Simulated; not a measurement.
# RbGe: a test of stability by relaxation, part 2 of 4

Aim: for RbGe, relax the cell and break the symmetry and see whether a relaxation comes back.

DFT PBE, scalar-relativistic, plane waves, PAW. Earlier steps stand in the parts before.

## 3. Full relaxation

Contents of input.yaml:

```yaml
crystal:
  lattice:
    - [0.0, 3.593072, 3.593072]
    - [3.593072, 0.0, 3.593072]
    - [3.593072, 3.593072, 0.0]
  atoms:
    - { symbol: Rb, position: [0.0, 0.0, 0.0] }
    - { symbol: Ge, position: [0.5, 0.5, 0.5], spin: 1.15 }
basis:
  ecutwfc: 420
kpoints:
  mp_grid: { grid: [10, 10, 10] }
hamiltonian:
  xc: pbe
scf:
  occupations: { method: gaussian, width: 0.1 }
output:
  forces: true
  stress: true
  eigenvalues: true
  populations: true
  write_density: true
  write_potential: true
  elf: true
  volumetric_format: npy
magnetization:
  spin_polarized: true
relax:
  adjacent_minimum: "off"
  f_tol: 0.005
  max_steps: 80
  cell: { stress_tol: 0.05 }
```

Run with:

```sh
$ dft run input.yaml --threads 1 --pin off --max-ram 2560MiB --backend cpu --events-out ev --progress --plain --runs-dir out
```

Standard output:

```text
Warning: RAYON_NUM_THREADS=1 ignored (pool sized by the plan → 1); use --threads N
Engine: dft, aarch64-unknown-linux-gnu
Pseudopotentials: kind: paw
Pseudopotential: Rb, paw, valence charge 9, recommended cutoff 420 eV (normal), Rb.paw
Pseudopotential: Ge, paw, valence charge 14, recommended cutoff 420 eV (normal), Ge.paw
Functional definition: PBE
  parameter kappa = 0.804
  parameter beta = 0.06672455060314922
  exchange = pbe_x(kappa = kappa, mu = beta*pi^2/3)
  correlation = pbe_c(beta = beta)
Crystal: 2 atoms, lattice volume = 92.774 Å³
Basis set: ecut = 420 eV, 1837 PW (Γ), exchange–correlation on 72×72×72 points (8 copies of the dense FFT grid, shifted against one another)
Bands: 17, of which v1, the nominal top of the filled ones, is band 12 counted from 1 (11 counted from 0)
Symmetry: 48 space group operations
Space group: Fm-3m (ITA 225), of the structure as read, at distance tolerance 4.5e-5 Å
Magnetic group: BNS 225.116 (UNI 1618), of the structure as read, at distance tolerance 4.5e-5 Å
k-points: 47 of 1000
Non-local potential: Rb, projectors of the file, l = 0: 3, l = 1: 2, l = 2: 2
Non-local potential: Ge, projectors of the file, l = 0: 2, l = 1: 2, l = 2: 3, l = 3: 1
PAW form: soft (Blöchl's): semilocal exchange-correlation on the pseudo side does not see the compensation charge
PAW one-centre angular grid: Rb, 110 points (default); XC on 64 Gauss nodes
PAW one-centre angular grid: Ge, 590 points (default); XC on 64 Gauss nodes
Initial density: superposition of atomic densities (chi_scale 0.1, normalization cell, long waves kept (reshape's long-wave potential 0.00 eV rms))
Starting moments: Σ|m| = 1.15 μB on 1 of 2 sites
Initial wavefunctions: pseudopotential atomic-orbital guess
Functional: x = pbe(κ = 0.804, μ = 0.2195149727645171), c = pbe(β = 0.06672455060314922)
SCF iter   1: F=—  HF=-7561.031469 eV  |F-HF|=—  |Δ(HF+E_count)|=         —  Δρ=6.34e-2 (↑6.34e-2 ↓4.59e-2)  dr2=1.36e0  dr2_m=2.45e0  M=0.377 μB ∫|m|=0.377 μB  β_m=0.30  ethr=3.10e-3  ⟨swp⟩=7.3  Hψ=9288  notcnv=0
preconditioner: auto → Kerker (q_TF=auto, 2.162 Å⁻¹)  [metal: Δε(μ)=0.019 eV  Ē_g=6.661 eV  σ=0.100 eV  W_gap=0.10  n_scr=14 (ndim 8)  ℏωp=8.6 eV  f_vac=0.000  D(μ)=3.83/eV (n_scr^D=26)]
spin=Collinear: Kerker preconditioning applied to the charge; magnetization (m = ρ↑ − ρ↓) channel mixes plain (no charge-response kernel on spin).
SCF iter   2: F=—  HF=-7560.857008 eV  |F-HF|=—  |Δ(HF+E_count)|=   1.74e-1  Δρ=4.37e-2 (↑4.37e-2 ↓3.34e-2)  dr2=7.50e-1  dr2_m=1.22e0  M=0.396 μB ∫|m|=0.396 μB  β_m=0.30  ethr=3.10e-3  ⟨swp⟩=2.4  Hψ=2973  notcnv=0  defer=38
SCF iter   3: F=—  HF=-7560.595089 eV  |F-HF|=—  |Δ(HF+E_count)|=   2.62e-1  Δρ=2.77e-2 (↑2.53e-2 ↓2.77e-2)  dr2=4.01e-2  dr2_m=5.93e-1  M=0.492 μB ∫|m|=0.492 μB  β_m=0.30  ethr=3.10e-3  ⟨swp⟩=3.9  Hψ=3525  notcnv=0  defer=39
SCF iter   4: F=—  HF=-7560.594453 eV  |F-HF|=—  |Δ(HF+E_count)|=   6.35e-4  Δρ=1.87e-2 (↑1.87e-2 ↓1.86e-2)  dr2=1.22e-2  dr2_m=2.93e-1  M=0.549 μB ∫|m|=0.549 μB  β_m=0.30  ethr=1.74e-4  ⟨swp⟩=2.2  Hψ=3557  notcnv=0  defer=38
SCF iter   5: F=—  HF=-7560.611384 eV  |F-HF|=—  |Δ(HF+E_count)|=   1.69e-2  Δρ=1.35e-2 (↑1.35e-2 ↓1.27e-2)  dr2=4.61e-3  dr2_m=1.45e-1  M=0.610 μB ∫|m|=0.610 μB  β_m=0.30  ethr=5.30e-5  ⟨swp⟩=2.0  Hψ=2518  notcnv=0  defer=38
SCF iter   6: F=—  HF=-7560.617025 eV  |F-HF|=—  |Δ(HF+E_count)|=   5.64e-3  Δρ=9.21e-3 (↑9.19e-3 ↓9.21e-3)  dr2=8.70e-4  dr2_m=7.18e-2  M=0.671 μB ∫|m|=0.671 μB  β_m=1.00  ethr=2.01e-5  ⟨swp⟩=2.0  Hψ=2329  notcnv=0  defer=38
SCF iter   7: F=—  HF=-7560.610382 eV  |F-HF|=—  |Δ(HF+E_count)|=   6.64e-3  Δρ=2.00e-3 (↑2.00e-3 ↓1.68e-3)  dr2=9.31e-4  dr2_m=2.80e-3  M=0.890 μB ∫|m|=0.890 μB  β_m=1.00  ethr=3.78e-6  ⟨swp⟩=2.0  Hψ=2579  notcnv=0  defer=38
SCF iter   8: F=—  HF=-7560.637774 eV  |F-HF|=—  |Δ(HF+E_count)|=   2.74e-2  Δρ=1.64e-3 (↑1.64e-3 ↓1.33e-3)  dr2=8.26e-4  dr2_m=1.81e-3  M=1.060 μB ∫|m|=1.060 μB  β_m=1.00  ethr=3.78e-6  ⟨swp⟩=2.0  Hψ=2596  notcnv=0  defer=38
SCF iter   9: F=—  HF=-7560.651263 eV  |F-HF|=—  |Δ(HF+E_count)|=   1.35e-2  Δρ=7.76e-4 (↑7.37e-4 ↓7.76e-4)  dr2=2.07e-4  dr2_m=4.55e-4  M=1.145 μB ∫|m|=1.145 μB  β_m=1.00  ethr=3.59e-6  ⟨swp⟩=2.5  Hψ=2678  notcnv=0  defer=38
SCF iter  10: F=—  HF=-7560.655901 eV  |F-HF|=—  |Δ(HF+E_count)|=   4.64e-3  Δρ=4.84e-4 (↑4.25e-4 ↓4.84e-4)  dr2=2.49e-5  dr2_m=1.65e-4  M=1.196 μB ∫|m|=1.196 μB  β_m=0.30  ethr=8.98e-7  ⟨swp⟩=2.0  Hψ=2633  notcnv=0  defer=40
Mixer restart at iter 10: flushing history
spin-set hold released at iteration 10 (site moments contracting): the magnetisation degrees of freedom join the quasi-Newton model from the next iteration; the mixer history was flushed
SCF iter  11: F=—  HF=-7560.657378 eV  |F-HF|=—  |Δ(HF+E_count)|=   1.48e-3  Δρ=4.18e-4 (↑3.86e-4 ↓4.18e-4)  dr2=2.20e-5  dr2_m=1.29e-4  M=1.205 μB ∫|m|=1.205 μB  β_m=0.65  ethr=1.08e-7  ⟨swp⟩=2.0  Hψ=2591  notcnv=0  defer=40
SCF iter  12: F=—  HF=-7560.659281 eV  |F-HF|=—  |Δ(HF+E_count)|=   1.90e-3  Δρ=2.81e-4 (↑2.81e-4 ↓2.09e-4)  dr2=2.76e-5  dr2_m=4.89e-5  M=1.246 μB ∫|m|=1.246 μB  β_m=0.73  ethr=9.56e-8  ⟨swp⟩=2.5  Hψ=2717  notcnv=0  defer=40
SCF iter  13: F=—  HF=-7560.659450 eV  |F-HF|=—  |Δ(HF+E_count)|=   1.69e-4  Δρ=2.51e-4 (↑2.51e-4 ↓1.81e-4)  dr2=3.80e-5  dr2_m=3.81e-5  M=1.264 μB ∫|m|=1.264 μB  β_m=0.86  ethr=9.56e-8  ⟨swp⟩=2.0  Hψ=2541  notcnv=0  defer=40
SCF iter  14: F=—  HF=-7560.659769 eV  |F-HF|=—  |Δ(HF+E_count)|=   3.18e-4  Δρ=2.06e-4 (↑2.06e-4 ↓1.42e-4)  dr2=3.04e-5  dr2_m=2.44e-5  M=1.305 μB ∫|m|=1.305 μB  β_m=0.29  ethr=9.56e-8  ⟨swp⟩=2.5  Hψ=2793  notcnv=0  defer=40
SCF iter  15: F=—  HF=-7560.660083 eV  |F-HF|=—  |Δ(HF+E_count)|=   3.15e-4  Δρ=1.93e-4 (↑1.93e-4 ↓1.36e-4)  dr2=2.47e-5  dr2_m=2.20e-5  M=1.356 μB ∫|m|=1.356 μB  β_m=0.14  ethr=9.56e-8  ⟨swp⟩=2.0  Hψ=2577  notcnv=0  defer=40
SCF iter  16: F=—  HF=-7560.660758 eV  |F-HF|=—  |Δ(HF+E_count)|=   6.75e-4  Δρ=2.63e-4 (↑2.63e-4 ↓1.79e-4)  dr2=5.64e-5  dr2_m=3.91e-5  M=1.461 μB ∫|m|=1.461 μB  β_m=0.52  ethr=9.56e-8  ⟨swp⟩=2.9  Hψ=2726  notcnv=0  defer=39
SCF iter  17: F=-7560.663241 eV  HF=-7560.662913 eV  |F-HF|=3.27e-4  |Δ(HF+E_count)|=   2.16e-3  Δρ=4.53e-4 (↑4.53e-4 ↓3.33e-4)  dr2=1.08e-4  dr2_m=1.27e-4  M=1.673 μB ∫|m|=1.673 μB  β_m=0.44  ethr=9.56e-8  ⟨swp⟩=3.0  Hψ=2969  notcnv=0  defer=40
SCF iter  18: F=-7560.669337 eV  HF=-7560.668762 eV  |F-HF|=5.76e-4  |Δ(HF+E_count)|=   5.85e-3  Δρ=7.43e-4 (↑7.43e-4 ↓4.84e-4)  dr2=5.48e-4  dr2_m=2.96e-4  M=2.021 μB ∫|m|=2.021 μB  β_m=0.40  ethr=9.56e-8  ⟨swp⟩=3.9  Hψ=3646  notcnv=0  defer=52
SCF iter  19: F=-7560.674870 eV  HF=-7560.675641 eV  |F-HF|=7.70e-4  |Δ(HF+E_count)|=   6.88e-3  Δρ=8.42e-4 (↑1.70e-4 ↓8.42e-4)  dr2=2.22e-3  dr2_m=1.33e-4  M=2.553 μB ∫|m|=2.553 μB  β_m=0.37  ethr=9.56e-8  ⟨swp⟩=4.0  Hψ=4354  notcnv=0  defer=57
SCF iter  20: F=-7560.674478 eV  HF=-7560.674955 eV  |F-HF|=4.77e-4  |Δ(HF+E_count)|=   6.86e-4  Δρ=9.50e-4 (↑2.22e-4 ↓9.50e-4)  dr2=2.23e-3  dr2_m=2.20e-4  M=2.569 μB ∫|m|=2.569 μB  β_m=0.37  ethr=9.56e-8  ⟨swp⟩=2.5  Hψ=2790  notcnv=0  defer=58  recentre
SCF iter  21: F=-7560.672486 eV  HF=-7560.670822 eV  |F-HF|=1.66e-3  |Δ(HF+E_count)|=   4.13e-3  Δρ=1.44e-3 (↑7.50e-4 ↓1.44e-3)  dr2=2.14e-3  dr2_m=9.36e-4  M=2.625 μB ∫|m|=2.625 μB  β_m=0.37  ethr=9.56e-8  ⟨swp⟩=3.3  Hψ=3217  notcnv=0  defer=58  recentre
SCF iter  22: F=-7560.668284 eV  HF=-7560.667667 eV  |F-HF|=6.17e-4  |Δ(HF+E_count)|=   3.16e-3  Δρ=6.77e-4 (↑6.77e-4 ↓4.62e-4)  dr2=3.76e-4  dr2_m=2.59e-4  M=1.966 μB ∫|m|=1.966 μB  β_m=0.11  ethr=9.56e-8  ⟨swp⟩=4.7  Hψ=4486  notcnv=0  defer=70  recentre
SCF iter  23: F=-7560.676027 eV  HF=-7560.676959 eV  |F-HF|=9.33e-4  |Δ(HF+E_count)|=   9.29e-3  Δρ=5.56e-4 (↑5.56e-4 ↓3.85e-4)  dr2=1.98e-3  dr2_m=5.00e-5  M=2.463 μB ∫|m|=2.463 μB  β_m=0.69  ethr=9.56e-8  ⟨swp⟩=3.4  Hψ=4109  notcnv=0  defer=91
SCF iter  24: F=-7560.676404 eV  HF=-7560.676602 eV  |F-HF|=1.98e-4  |Δ(HF+E_count)|=   3.57e-4  Δρ=3.93e-4 (↑3.93e-4 ↓1.94e-4)  dr2=6.83e-4  dr2_m=3.21e-5  M=2.442 μB ∫|m|=2.442 μB  β_m=0.84  ethr=9.56e-8  ⟨swp⟩=2.6  Hψ=2865  notcnv=0  defer=91
SCF iter  25: F=-7560.676566 eV  HF=-7560.676583 eV  |F-HF|=1.75e-5  |Δ(HF+E_count)|=   1.91e-5  Δρ=1.18e-4 (↑1.18e-4 ↓8.14e-5)  dr2=8.07e-5  dr2_m=2.16e-6  M=2.454 μB ∫|m|=2.454 μB  β_m=0.88  ethr=9.56e-8  ⟨swp⟩=2.6  Hψ=2765  notcnv=0  defer=91
SCF iter  26: F=-7560.676567 eV  HF=-7560.676537 eV  |F-HF|=3.03e-5  |Δ(HF+E_count)|=   4.59e-5  Δρ=1.05e-4 (↑9.04e-5 ↓1.05e-4)  dr2=3.04e-6  dr2_m=7.66e-6  M=2.437 μB ∫|m|=2.437 μB  β_m=0.37  ethr=9.56e-8  ⟨swp⟩=2.0  Hψ=2529  notcnv=0  defer=91
SCF iter  27: F=-7560.676489 eV  HF=-7560.676397 eV  |F-HF|=9.27e-5  |Δ(HF+E_count)|=   1.40e-4  Δρ=2.60e-4 (↑2.60e-4 ↓1.96e-4)  dr2=2.60e-5  dr2_m=4.29e-5  M=2.495 μB ∫|m|=2.495 μB  β_m=0.79  ethr=1.32e-8  ⟨swp⟩=3.0  Hψ=2878  notcnv=0  defer=91  recentre
SCF iter  28: F=-7560.676612 eV  HF=-7560.676609 eV  |F-HF|=3.08e-6  |Δ(HF+E_count)|=   2.13e-4  Δρ=1.79e-5 (↑1.79e-5 ↓1.69e-5)  dr2=6.58e-7  dr2_m=1.40e-7  M=2.456 μB ∫|m|=2.456 μB  β_m=0.89  ethr=1.32e-8  ⟨swp⟩=3.0  Hψ=2873  notcnv=0  defer=91
SCF iter  29: F=-7560.676614 eV  HF=-7560.676614 eV  |F-HF|=1.37e-7  |Δ(HF+E_count)|=   4.28e-6  Δρ=5.72e-6 (↑5.72e-6 ↓5.09e-6)  dr2=1.36e-8  dr2_m=2.25e-8  M=2.460 μB ∫|m|=2.460 μB  β_m=0.95  ethr=4.35e-10  ⟨swp⟩=10.1  Hψ=12997  notcnv=0
iter 30 did not close the SCF: its close was put off until two iterations running show no level that it waits for move by more than its bar (scf_convergence_deferred on its scf_iter line)
SCF iter  30: F=-7560.676614 eV  HF=-7560.676614 eV  |F-HF|=7.16e-9  |Δ(HF+E_count)|=   2.25e-7  Δρ=9.22e-7 (↑9.22e-7 ↓7.50e-7)  dr2=2.05e-9  dr2_m=3.38e-10  M=2.459 μB ∫|m|=2.459 μB  β_m=0.97  ethr=5.92e-11  ⟨swp⟩=9.7  Hψ=10176  notcnv=0
SCF iter  31: F=-7560.676614 eV  HF=-7560.676614 eV  |F-HF|=3.63e-10  |Δ(HF+E_count)|=   1.03e-8  Δρ=1.69e-7 (↑1.69e-7 ↓1.50e-7)  dr2=1.81e-10  dr2_m=4.74e-12  M=2.460 μB ∫|m|=2.460 μB  ethr=8.90e-12  ⟨swp⟩=5.2  Hψ=7939  notcnv=0
at 9 of the mixer's solves, the last at iteration 26, it left a direction of its history that read negative out of its fit and stepped the other way along it
SCF 1 converged in 31 iterations: F = -7560.676614 eV  dr2 = 1.81e-10
relax step   1: F+E_penalty+E_count = -7560.67661375 eV  Δ(F+E_penalty+E_count) = +0.000e0 eV  max|allowed force component| = 2.876e-29 eV/Å  Δτ_max = 0.0000 Å  P = +0.881 GPa  Ω = 92.774 Å³  (31 SCF iters, dr2 threshold 1.00e-7 eV, accepted)
[... 18 lines left out ...]
relax step   2: F+E_penalty+E_count = -7560.68960712 eV  Δ(F+E_penalty+E_count) = -1.299e-2 eV  max|allowed force component| = 1.611e-29 eV/Å  Δτ_max = 0.0000 Å  P = +0.652 GPa  Ω = 95.517 Å³  energy of the carried Pulay correction = -1.071e-4 eV  (8 SCF iters, dr2 threshold 2.00e-7 eV, accepted)
[... 18 lines left out ...]
relax step   3: F+E_penalty+E_count = -7560.70790350 eV  Δ(F+E_penalty+E_count) = -1.830e-2 eV  max|allowed force component| = 6.061e-29 eV/Å  Δτ_max = 0.0000 Å  P = +0.061 GPa  Ω = 104.308 Å³  energy of the carried Pulay correction = -4.301e-4 eV  (10 SCF iters, dr2 threshold 2.00e-7 eV, accepted)
[... 12 lines left out ...]
relax step   4: F+E_penalty+E_count = -7560.70806808 eV  Δ(F+E_penalty+E_count) = -1.646e-4 eV  max|allowed force component| = 2.347e-29 eV/Å  Δτ_max = 0.0000 Å  P = -0.003 GPa  Ω = 105.445 Å³  energy of the carried Pulay correction = -4.698e-4 eV  (7 SCF iters, dr2 threshold 9.19e-9 eV, accepted)
[... 18 lines left out ...]
relax step   5: F+E_penalty+E_count = -7560.70886358 eV  Δ(F+E_penalty+E_count) = -7.955e-4 eV  max|allowed force component| = 1.795e-29 eV/Å  Δτ_max = 0.0000 Å  P = +0.012 GPa  Ω = 105.445 Å³  stress off target by 1.19e-2 GPa  SCF on the basis re-selected at this cell (its energy is not comparable with the rows above)  (13 SCF iters)
basis re-selected at this cell: Δ(F+E_penalty+E_count) = -7.955e-4 eV, ΔP = +0.015 GPa vs the last step (what re-selecting the basis moved, of the pressure what is left beyond the Pulay correction that the steps carried, after the strain that the cell walked since its last selection, with what the two solves' SCF thresholds leave and, on support functions, any second-order correction that the steps lacked; it is no measure of the basis error at this ecutwfc). This SCF's stress stands 1.19e-2 GPa from its target on what of the cell is left free (relax.cell.stress_tol is 5.00e-2 GPa) and its largest allowed force component is 1.79e-29 eV/Å (relax.f_tol is 5.00e-3 eV/Å): within both
SCF converged after 13 iterations
Magnetization: 2.7189 μB (12.8594 up, 10.1406 down)
Absolute magnetization: 2.7239 μB (∫|ρ↑−ρ↓|, with the PAW one-centre terms)
Spin contamination: 0.0020 ħ² per cell (⟨S²⟩ above its minimum at these occupations)
Per-site moments (μB) at R_I (Å): [(0.14233797037579257, 1.5467612393430406), (1.6605347304353546, 1.5467612393430406)]
Free energy (F): -7560.708864 eV
Harris-Foulkes:  -7560.708864 eV  (|F-HF|=4.37e-11)
Internal energy: -7560.698995 eV  (E = F + TS)
E sigma→0 (E₀):  -7560.703930 eV
Entropy (-TS):   -0.009868 eV (-4.934 meV/atom)
Fermi energy:    2.472295 eV
--- Per-component energies (eV) ---
  E_band       = -322.756349
  E_kinetic    = 302.097225
  E_local      = -3587.661820  (includes V_loc(G=0)·N_el)
  E_nonlocal   = 587.766551
  E_hartree    = 1458.778382
  E_xc         = -204.699989
  E_vxc        = -199.383415  (∫ρ·V_xc dr)
  E_paw        = -4634.072377  (= ΣΔE_a)
  E_vpaw       = -343.131854  (= ΣTr[D̂ρ^β])
  E_aug_tail   = 0.000284  (compensation charges beyond the density's cutoff)
  E_ewald      = -1482.907252
  E_smearing   = -0.009868  (= −TS)
  E_closure    = 0.000000  (closes the sum)
  Σ components = -7560.708864   (vs F -7560.708864, Δ=0.00e0)
--- Forces (eV/Å), atoms counted from 1 ---
  atom   1  Rb    -0.00000000    -0.00000000    -0.00000000
  atom   2  Ge     0.00000000     0.00000000     0.00000000
  max |Σ_I F_I| component: 3.56e-29 eV/Å
--- Stress (GPa, compression-positive) ---
        0.011892      -0.000000       0.000000
       -0.000000       0.011892      -0.000000
       -0.000000      -0.000000       0.011892
  P = ⅓ Tr σ = 0.0119 GPa (0.119 kbar)
--- Band table (eV; the first three rows and the last of 94) ---
  k-point 0 ↑: bands = ["-24.9259", "-21.6493", "-21.6493", "-21.6467", "-21.6467", "-21.6467", "-9.0060", "-9.0060", "-9.0060", "-5.5426", "2.7241", "2.7241", "2.7241", "4.4299", "6.4738", "6.4738", "6.4738"]
  k-point 1 ↑: bands = ["-24.9257", "-21.6493", "-21.6493", "-21.6467", "-21.6467", "-21.6467", "-9.0177", "-9.0066", "-9.0066", "-5.5094", "2.4000", "2.6591", "2.6591", "4.7854", "6.4445", "6.5863", "6.5863"]
  k-point 2 ↑: bands = ["-24.9251", "-21.6493", "-21.6493", "-21.6467", "-21.6466", "-21.6466", "-9.0477", "-9.0080", "-9.0080", "-5.4215", "1.8279", "2.5036", "2.5036", "5.3463", "6.5916", "6.8947", "6.8947"]
  k-point 46 ↓: bands = ["-24.8544", "-21.4818", "-21.4817", "-21.4792", "-21.4791", "-21.4791", "-8.9843", "-8.9730", "-8.9652", "-3.6482", "3.1039", "3.3707", "3.3719", "6.9018", "7.5590", "7.9720", "8.8647"]
--- Relaxed structure (4 steps of the walk, 4 accepted, 1 SCFs on fresh bases) ---
  F+E_penalty+E_count = -7560.70886358 eV   max|allowed force component| = 1.795e-29 eV/Å   (the final SCF, on the basis selected at the relaxed cell)
  cell:  # Å, volume = 105.4455 Å³
    - [-3.821529238915359e-34, 3.7497242165891893, 3.7497242165891893]
    - [3.7497242165891893, 2.619339899904056e-34, 3.7497242165891893]
    - [3.7497242165891893, 3.7497242165891893, 9.179631178013462e-34]
  atoms:
    - { symbol: Rb, position: [-3.350075410007918e-36, 3.6292483605548285e-36, 6.700150819495838e-36] }
    - { symbol: Ge, position: [0.5, 0.5, 0.5] }
--- Löwdin populations: 2 sites ---
  site symbol       q [e]    m [muB]
     0     Rb      8.3014     0.1252
     1     Ge     14.6471     2.5491
  spilling = 0.002241 (of n_electrons = 23.000000)
```

Wall time 77 s (1 thread of Arm Neoverse V1, shared host); peak memory 0.46 GiB.

Step by step:

| step | energy from step 1 (eV/cell) | largest force component (eV/Å) | pressure (GPa) | volume (Å³) |
| --- | --- | --- | --- | --- |
| 1 | 0.0000 | 0.0000 | 0.88 | 92.77 |
| 2 | -0.0130 | 0.0000 | 0.65 | 95.52 |
| 3 | -0.0313 | 0.0000 | 0.06 | 104.31 |
| 4 | -0.0315 | 0.0000 | 0.00 | 105.45 |
| 5 | -0.0323 | 0.0000 | 0.01 | 105.45 |

Step 1 is the start. Step 5 repeats the geometry before it on a plane-wave basis chosen anew for that cell, so its energy need not be comparable with the rows above.

Lengths and angles in the start's conventional setting:

|  | before | after | change |
| --- | --- | --- | --- |
| a (Å) | 7.186 | 7.499 | +4.4 % |
| b (Å) | 7.186 | 7.499 | +4.4 % |
| c (Å) | 7.186 | 7.499 | +4.4 % |
| volume (Å³/atom) | 46.39 | 52.72 | +13.7 % |
| shortest distance (Å) | 3.593 | 3.750 | +4.4 % |
| space group (0.01 Å) | Fm-3m | Fm-3m | same |

The run keeps the 48 symmetry operations of the start, so it could not have lowered the symmetry.

By site:

```
atom  moment in the atom's sphere (μB)  Löwdin electrons
 Rb1                              0.14              8.30
 Ge2                              1.66             14.65
```

The maps below are laid out on this run's own conventional cell (a, b, c = 7.499, 7.499, 7.499 Å).

Density in a lattice plane of the grid's cell (edges 7.50 and 7.50 Å, at 0.000 of the third edge), which holds Rb and Ge.

Values in e/Å³, 12 rows by 12 columns:
```
 1.88  0.96  0.11  0.04  0.13  0.57  2.04  0.55  0.13  0.04  0.11  0.97
 0.22  0.11  0.03  0.02  0.06  0.13  0.20  0.13  0.05  0.02  0.03  0.11
 0.05  0.04  0.02  0.01  0.02  0.04  0.05  0.04  0.02  0.01  0.02  0.04
 0.20  0.13  0.06  0.02  0.03  0.11  0.22  0.11  0.03  0.02  0.05  0.13
 2.04  0.57  0.13  0.04  0.11  0.96  1.88  0.97  0.11  0.04  0.13  0.55
45.06  2.04  0.20  0.05  0.22  1.88  0.86  1.88  0.22  0.05  0.20  2.04
 2.04  0.55  0.13  0.04  0.11  0.97  1.88  0.96  0.11  0.04  0.13  0.57
 0.20  0.13  0.05  0.02  0.03  0.11  0.22  0.11  0.03  0.02  0.06  0.13
 0.05  0.04  0.02  0.01  0.02  0.04  0.05  0.04  0.02  0.01  0.02  0.04
 0.22  0.11  0.03  0.02  0.05  0.13  0.20  0.13  0.06  0.02  0.03  0.11
 1.88  0.97  0.11  0.04  0.13  0.55  2.04  0.57  0.13  0.04  0.11  0.96
 0.86  1.88  0.22  0.05  0.20  2.04 45.06  2.04  0.20  0.05  0.22  1.88
```
Columns run along the first of these edges and rows up along the second, over one cell in 12 and 12 even steps from the bottom left corner. Atoms in the plane (fractional): Rb at (0.00, 0.00), Rb at (0.50, 0.50), Ge at (0.00, 0.50), Ge at (0.50, 0.00).

ELF in the same plane.

Values, 12 rows by 12 columns:
```
0.83 0.87 0.30 0.17 0.74 0.49 0.27 0.49 0.74 0.17 0.31 0.86
0.51 0.30 0.04 0.13 0.63 0.74 0.70 0.74 0.62 0.13 0.04 0.31
0.17 0.17 0.13 0.06 0.13 0.17 0.17 0.17 0.13 0.06 0.13 0.17
0.70 0.74 0.63 0.13 0.04 0.30 0.51 0.31 0.04 0.13 0.62 0.74
0.27 0.49 0.74 0.17 0.30 0.87 0.83 0.86 0.31 0.17 0.74 0.49
0.20 0.27 0.70 0.17 0.51 0.83 0.01 0.83 0.51 0.17 0.70 0.27
0.27 0.49 0.74 0.17 0.31 0.86 0.83 0.87 0.30 0.17 0.74 0.49
0.70 0.74 0.62 0.13 0.04 0.31 0.51 0.30 0.04 0.13 0.63 0.74
0.17 0.17 0.13 0.06 0.13 0.17 0.17 0.17 0.13 0.06 0.13 0.17
0.51 0.31 0.04 0.13 0.62 0.74 0.70 0.74 0.63 0.13 0.04 0.30
0.83 0.86 0.31 0.17 0.74 0.49 0.27 0.49 0.74 0.17 0.30 0.87
0.01 0.83 0.51 0.17 0.70 0.27 0.20 0.27 0.70 0.17 0.51 0.83
```
Columns run along the first of these edges and rows up along the second, over one cell in 12 and 12 even steps from the bottom left corner. Atoms in the plane (fractional): Rb at (0.00, 0.00), Rb at (0.50, 0.50), Ge at (0.00, 0.50), Ge at (0.50, 0.00).

Both are smooth fields of the valence electrons: close to the nuclei they are not physical.

Spin density (up less down) in a lattice plane of the grid's cell (edges 7.50 and 7.50 Å, at 0.000 of the third edge), which holds Rb and Ge.

Ten even steps from '0' (0.00 e/Å³) to '9' (0.13 e/Å³):
```
110000136984348963100001
000000124799899742100000
000000013468886431000000
000000011234443211000000
211100000111211100000111
443211000000000000011234
886431000000000000013468
899742100000000000124799
348963100001110000136984
946974200011011000247964
348963100001110000136984
899742100000000000124799
886431000000000000013468
443211000000000000011234
211100000111211100000111
000000011234443211000000
000000013468886431000000
000000124799899742100000
110000136984348963100001
011000247964946974200011
```
Columns run along the first of these edges and rows up along the second, over one cell in 24 and 20 even steps from the bottom left corner. Atoms in the plane (fractional): Rb at (0.00, 0.00), Rb at (0.50, 0.50), Ge at (0.00, 0.50), Ge at (0.50, 0.00).

Maxima of ELF outside the ion cores: 0.76 beside Ge, off the lines to its neighbours, 1.4 Å from Ge.

(Continued in part 3 of 4.)
